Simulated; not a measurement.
# Be2SO3: a trial structure relaxed, part 4 of 4

Aim: relax a trial structure of Be2SO3 and see where it ends.

DFT PBE, scalar-relativistic, plane waves, PAW.

### 6 A run with other settings

input.yaml reads:

```yaml
crystal:
  lattice:
    - [4.9899068864, 0.0, 0.0]
    - [-2.4949534432, 4.3213861261, 0.0]
    - [0.0, 0.0, 2.320618266]
  atoms:
    - { symbol: Be, position: [0.3333333333, 0.6666666667, 0.5] }
    - { symbol: Be, position: [0.6666666667, 0.3333333333, 0.5] }
    - { symbol: S, position: [0.0, 0.0, 0.5] }
    - { symbol: O, position: [0.0, 0.5, 0.0] }
    - { symbol: O, position: [0.5, 0.0, 0.0] }
    - { symbol: O, position: [0.5, 0.5, 0.0] }
basis:
  ecutwfc: 420
  ecutrho_ratio: 2
kpoints:
  mp_grid: { grid: [12, 12, 16] }
hamiltonian:
  xc: pbe
scf:
  occupations: { method: gaussian, width: 0.1 }
  max_iter: 80
output:
  forces: true
  eigenvalues: true
  stress: true
```

On the command line:

```sh
$ dft run input.yaml --threads 1 --pin off --max-ram 2560MiB --backend cpu --events-out ev --progress --plain --runs-dir out
```

Output, cut to the lines that bear on the results:

```text
Warning: basis.ecutrho_ratio = 2 (ecutrho = 840 eV) is below the records' recommended 1680 eV
settings of this run that can trade accuracy for cost: basis.ecutrho_ratio < 4. Do not mix this run's numbers with those of runs without the same settings; the input reference describes each key
Warning: RAYON_NUM_THREADS=1 ignored (pool sized by the plan → 1); use --threads N
[...]
Pseudopotentials: kind: paw
Pseudopotential: Be, paw, valence charge 2, recommended cutoff 420 eV (normal), Be.paw
[...]
        0.000000       0.731895      -0.000000
        0.000000      -0.000000       0.645434
  P = ⅓ Tr σ = 0.7031 GPa (7.031 kbar)
--- Band table (eV; the first three rows and the last of 171) ---
  k-point 0: bands = ["-11.9141", "-9.8987", "-9.8987", "-6.4021", "0.1672", "0.9017", "0.9017", "5.8444", "5.8444", "7.0929", "7.2482", "8.3789", "8.3789", "8.7891", "8.7891", "14.2722", "15.3342", "15.4676", "15.4676", "18.9898"]
[...]
settings of this run that can trade accuracy for cost: basis.ecutrho_ratio < 4. Do not mix this run's numbers with those of runs without the same settings; the input reference describes each key
```

It took 34 s on 1 thread of Intel Xeon at 2.50GHz (Skylake/Cascade Lake), shared host; peak memory 0.46 GiB.

### 7 Can this result be trusted?

The program finished normally, with warnings (cutoff below recommended). Its log warns: «basis.ecutrho_ratio = 2 (ecutrho = 840 eV) is below the records' recommended 1680 eV»

Look at the input: basis.ecutrho_ratio is 2. The density grid can't hold the products of the orbitals.

The way back: delete basis.ecutrho_ratio (the default then holds).

| run | ending | energy change | pressure (GPa) | gap (eV) | force (eV/Å) | cycles | time |
| --- | --- | --- | --- | --- | --- | --- | --- |
| step 5 | converged | 0 | 0.0 | 0.00 | 0.00 | - | 2.3 min |
| altered | converged | -3.2 meV/atom | 0.7 | 0.00 | 0.00 | 7 | 34 s |

Changing the numerical grids moves the energy by -3.2 meV/atom, and the pressure goes from 0.0 to 0.7 GPa. The log warns that the cutoff is under what these potentials recommend, so the shift holds truncation error.

### 8 Results

What follows sums up all 4 parts. Changes of volume or cell count from the first structure of part 1.

| quantity | value |
| --- | --- |
| symmetry at the end (tolerance 0.05 Å) | space group P6/mmm (No. 191) |
| conventional cell | a = 4.990 Å, b = 4.990 Å, c = 2.321 Å, α = 90.00°, β = 90.00°, γ = 120.00° |
| volume | 8.34 Å³/atom |
| energy over the elements (uncorrected; H, N, O, F and Cl as molecules) | -0.69 eV/atom |
| gap on the mesh | none (metal) |

The space group P6/mmm (No. 191) is kept, and the volume per atom shrinks by 24.5 % from the first guess. A negative formation energy is needed for stability but isn't enough; other structures and compounds were not set against it here. No finished test with a distortion of lower symmetry is shown, so the end may be a saddle point. Some metallic runs here have no spin polarisation while others do; where cell and settings agree, the difference is what magnetism gains. Other magnetic orders were not searched.
